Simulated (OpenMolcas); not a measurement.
# I⁴⁺: CASSCF and CASPT2 terms and fine-structure levels, part 2 of 3

Aim: the low terms and levels of I⁴⁺, with their order and spacing, then second-order correlation under several settings.

OpenMolcas 26.06; ANO-R1, X2C, active space 3 electrons in 4 orbitals (5s 5p), orbitals: per spin and parity.

**8. CASPT2: IPEA 0.25, imaginary shift 0.1 (closed shells correlated: 4d)**

a.inp reads:

```
>>> COPY JOB001 $Project.JobIph
&CASPT2
Multistate=1 1
Frozen=9 9
IPEA=0.25
Imaginary=0.1
MaxIter=60
WThr=0.0 0.3 0.05
PrWF=0.5
NoMix
>>> COPY JOB002 $Project.JobIph
&CASPT2
Multistate=11 1 2 3 4 5 6 7 8 9 10 11
Frozen=9 9
IPEA=0.25
Imaginary=0.1
MaxIter=60
WThr=0.0 0.3 0.05
PrWF=0.5
NoMix
>>> COPY JOB003 $Project.JobIph
&CASPT2
Multistate=3 1 2 3
Frozen=9 9
IPEA=0.25
Imaginary=0.1
MaxIter=60
WThr=0.0 0.3 0.05
PrWF=0.5
NoMix
>>> COPY JOB004 $Project.JobIph
&CASPT2
Multistate=9 1 2 3 4 5 6 7 8 9
Frozen=9 9
IPEA=0.25
Imaginary=0.1
MaxIter=60
WThr=0.0 0.3 0.05
PrWF=0.5
NoMix
```

Started as:

```sh
$ OMP_NUM_THREADS=1 MOLCAS_MEM=1689 MOLCAS_PROJECT=a pymolcas a.inp > a.log
```

The program printed:

```text
Orbital specifications:
      -----------------------

      Symmetry species                           1   2
                                                ag  au
      Frozen orbitals                            9   9
      Inactive orbitals                          5   0
      Active orbitals                            1   3
      Secondary orbitals                         6  10
      Deleted orbitals                           0   0
      Number of basis functions                 21  22
Type of calculation                        SS-CASPT2
      Fock operator                              state-specific
      IPEA shift                                 0.25
      Real shift                                 0.00
      Imaginary shift                            0.10
      The input orbitals will be transformed to quasi-canonical
Reference energy:       -7108.2984030141
      E2 (Non-variational):      -0.3591909950
      Shift correction:          -0.0001164315
      E2 (Variational):          -0.3593074265
      Total energy:           -7108.6577104405
      Residual norm:              0.0000001523
      Reference weight:           0.94524
      Contributions to the CASPT2 correlation energy
      Active & Virtual Only:         -0.0128123594
      One Inactive Excited:          -0.0924209796
      Two Inactive Excited:          -0.2539576559
::    CASPT2 Root  1     Total energy:  -7108.65771044
Orbital specifications:
      -----------------------

      Symmetry species                           1   2
                                                ag  au
      Frozen orbitals                            9   9
      Inactive orbitals                          5   0
      Active orbitals                            1   3
      Secondary orbitals                         6  10
      Deleted orbitals                           0   0
      Number of basis functions                 21  22
Type of calculation                        MS-CASPT2
      Fock operator                              state-specific
      IPEA shift                                 0.25
      Real shift                                 0.00
      Imaginary shift                            0.10
      The input orbitals will be transformed to quasi-canonical
Reference energy:       -7109.1911993473
      E2 (Non-variational):      -0.3445951338
      Shift correction:          -0.0001091680
      E2 (Variational):          -0.3447043018
      Total energy:           -7109.5359036491
      Residual norm:              0.0000000254
      Reference weight:           0.94893
      Contributions to the CASPT2 correlation energy
      Active & Virtual Only:         -0.0181655080
      One Inactive Excited:          -0.0719542744
      Two Inactive Excited:          -0.2544753514
Reference energy:       -7109.1911993473
      E2 (Non-variational):      -0.3445951381
      Shift correction:          -0.0001091681
      E2 (Variational):          -0.3447043062
      Total energy:           -7109.5359036535
      Residual norm:              0.0000000254
      Reference weight:           0.94893
      Contributions to the CASPT2 correlation energy
      Active & Virtual Only:         -0.0181655127
      One Inactive Excited:          -0.0719542740
      Two Inactive Excited:          -0.2544753514
::    CASPT2 Root  1     Total energy:  -7109.53590365
::    CASPT2 Root  2     Total energy:  -7109.53590365
::    CASPT2 Root  3     Total energy:  -7109.53590365
::    CASPT2 Root  4     Total energy:  -7108.62117073
::    CASPT2 Root  5     Total energy:  -7108.62127814
::    CASPT2 Root  6     Total energy:  -7108.62359110
::    CASPT2 Root  7     Total energy:  -7108.62300680
::    CASPT2 Root  8     Total energy:  -7108.62114988
::    CASPT2 Root  9     Total energy:  -7108.54434306
::    CASPT2 Root 10     Total energy:  -7108.54434307
::    CASPT2 Root 11     Total energy:  -7108.54434308
::    MS-CASPT2 Root  1     Total energy:  -7109.53727721
::    MS-CASPT2 Root  2     Total energy:  -7109.53727721
::    MS-CASPT2 Root  3     Total energy:  -7109.53727721
::    MS-CASPT2 Root  4     Total energy:  -7108.62493313
::    MS-CASPT2 Root  5     Total energy:  -7108.62291457
::    MS-CASPT2 Root  6     Total energy:  -7108.62265508
::    MS-CASPT2 Root  7     Total energy:  -7108.62085186
::    MS-CASPT2 Root  8     Total energy:  -7108.61884642
::    MS-CASPT2 Root  9     Total energy:  -7108.54296941
::    MS-CASPT2 Root 10     Total energy:  -7108.54296795
::    MS-CASPT2 Root 11     Total energy:  -7108.54296678
Orbital specifications:
      -----------------------

      Symmetry species                           1   2
                                                ag  au
      Frozen orbitals                            9   9
      Inactive orbitals                          5   0
      Active orbitals                            1   3
      Secondary orbitals                         6  10
      Deleted orbitals                           0   0
      Number of basis functions                 21  22
Type of calculation                        MS-CASPT2
      Fock operator                              state-specific
      IPEA shift                                 0.25
      Real shift                                 0.00
      Imaginary shift                            0.10
      The input orbitals will be transformed to quasi-canonical
Reference energy:       -7108.8685860209
      E2 (Non-variational):      -0.3159954424
      Shift correction:          -0.0000837987
      E2 (Variational):          -0.3160792411
      Total energy:           -7109.1846652620
      Residual norm:              0.0000000657
      Reference weight:           0.95597
      Contributions to the CASPT2 correlation energy
      Active & Virtual Only:         -0.0080040626
      One Inactive Excited:          -0.0538047579
      Two Inactive Excited:          -0.2541866218
Reference energy:       -7108.8685860209
      E2 (Non-variational):      -0.3159954424
      Shift correction:          -0.0000837987
      E2 (Variational):          -0.3160792411
      Total energy:           -7109.1846652619
      Residual norm:              0.0000000657
      Reference weight:           0.95597
      Contributions to the CASPT2 correlation energy
      Active & Virtual Only:         -0.0080040626
      One Inactive Excited:          -0.0538047579
      Two Inactive Excited:          -0.2541866218
::    CASPT2 Root  1     Total energy:  -7109.18466526
::    CASPT2 Root  2     Total energy:  -7109.18466526
::    CASPT2 Root  3     Total energy:  -7109.18466526
::    MS-CASPT2 Root  1     Total energy:  -7109.18466526
::    MS-CASPT2 Root  2     Total energy:  -7109.18466526
::    MS-CASPT2 Root  3     Total energy:  -7109.18466526
Orbital specifications:
      -----------------------

      Symmetry species                           1   2
                                                ag  au
      Frozen orbitals                            9   9
      Inactive orbitals                          5   0
      Active orbitals                            1   3
      Secondary orbitals                         6  10
      Deleted orbitals                           0   0
      Number of basis functions                 21  22
Type of calculation                        MS-CASPT2
      Fock operator                              state-specific
      IPEA shift                                 0.25
      Real shift                                 0.00
      Imaginary shift                            0.10
      The input orbitals will be transformed to quasi-canonical
Reference energy:       -7108.7073265275
      E2 (Non-variational):      -0.3699927587
      Shift correction:          -0.0007041724
      E2 (Variational):          -0.3706969311
      Total energy:           -7109.0780234586
      Residual norm:              0.0000000124
      Reference weight:           0.91638
      Contributions to the CASPT2 correlation energy
      Active & Virtual Only:         -0.0414474470
      One Inactive Excited:          -0.0744274634
      Two Inactive Excited:          -0.2541178483
Reference energy:       -7108.7073265275
      E2 (Non-variational):      -0.3699935170
      Shift correction:          -0.0007041279
      E2 (Variational):          -0.3706976449
      Total energy:           -7109.0780241724
      Residual norm:              0.0000000152
      Reference weight:           0.91638
      Contributions to the CASPT2 correlation energy
      Active & Virtual Only:         -0.0414442864
      One Inactive Excited:          -0.0744334710
      Two Inactive Excited:          -0.2541157596
::    CASPT2 Root  1     Total energy:  -7109.07802346
::    CASPT2 Root  2     Total energy:  -7109.07802417
::    CASPT2 Root  3     Total energy:  -7109.07803849
::    CASPT2 Root  4     Total energy:  -7109.07802338
::    CASPT2 Root  5     Total energy:  -7109.07802627
::    CASPT2 Root  6     Total energy:  -7108.97602360
::    CASPT2 Root  7     Total energy:  -7108.96793470
::    CASPT2 Root  8     Total energy:  -7108.96793470
::    CASPT2 Root  9     Total energy:  -7108.96793470
::    MS-CASPT2 Root  1     Total energy:  -7109.07806436
::    MS-CASPT2 Root  2     Total energy:  -7109.07804510
::    MS-CASPT2 Root  3     Total energy:  -7109.07803381
::    MS-CASPT2 Root  4     Total energy:  -7109.07800433
::    MS-CASPT2 Root  5     Total energy:  -7109.07799834
::    MS-CASPT2 Root  6     Total energy:  -7108.97601343
::    MS-CASPT2 Root  7     Total energy:  -7108.96793470
::    MS-CASPT2 Root  8     Total energy:  -7108.96793470
::    MS-CASPT2 Root  9     Total energy:  -7108.96793470
```

Time for this run: 2.2 s (1 thread, shared host).

SS-CASPT2: lowest energy less the reference's lowest, -0.3447 hartree; reference weights 0.884 to 0.956. These are the single-state energies of the run (the lines without MS-).

The roots that group into whole terms:

```
configuration  term  E (eV)  spread (cm-1)
       5s² 5p   ²P°  0.0000              0
       5s 5p²    ⁴P   9.558              0
       5s 5p²    ²D  12.459              3
       5s 5p²    ²S  15.235              0
       5s 5p²    ²P  15.455              0
          5p³   ⁴S°  23.897              0
          5p³   ²D°  24.868            536
          5p³   ²P°  26.982              0
```

Levels with spin-orbit coupling, from the RASSI matrix with the averaged CASPT2 term energies on its diagonal:

| Configuration | Term | J | E (eV) | g | Leading % | Second |
| --- | --- | --- | --- | --- | --- | --- |
| 5s² 5p | ²P° | 1/2 | 0.0000 | 0.666 | 100 |  |
| 5s² 5p | ²P° | 3/2 | 1.432 | 1.334 | 100 |  |
| 5s 5p² | ⁴P | 1/2 | 9.463 | 2.644 | 97 | 3 ²S |
| 5s 5p² | ⁴P | 3/2 | 10.139 | 1.729 | 99 |  |
| 5s 5p² | ⁴P | 5/2 | 10.829 | 1.574 | 93 | 7 ²D |
| 5s 5p² | ²D | 3/2 | 13.317 | 0.822 | 96 | 3 ²P |
| 5s 5p² | ²D | 5/2 | 13.603 | 1.228 | 93 | 7 ⁴P |
| 5s 5p² | ²P | 1/2 | 15.292 | 1.101 | 68 | 29 ²S |
| 5s 5p² | ²P | 3/2 | 16.872 | 1.318 | 96 | 3 ²D |
| 5s 5p² | ²S | 1/2 | 16.881 | 1.594 | 68 | 31 ²P |
| 5p³ | ⁴S° | 3/2 | 24.492 | 1.837 | 81 | 11 ²P° |
| 5p³ | ²D° | 3/2 | 25.520 | 0.994 | 80 | 13 ⁴S° |
| 5p³ | ²D° | 5/2 | 25.824 | 1.200 | 100 |  |
| 5p³ | ²P° | 1/2 | 27.920 | 0.666 | 100 |  |
| 5p³ | ²P° | 3/2 | 28.614 | 1.305 | 82 | 12 ²D° |

(Continued in part 3 of 3.)

Timing: 3 timed runs behind this took 2.2 to 11 s of wall time each, on one thread (processor not recorded).
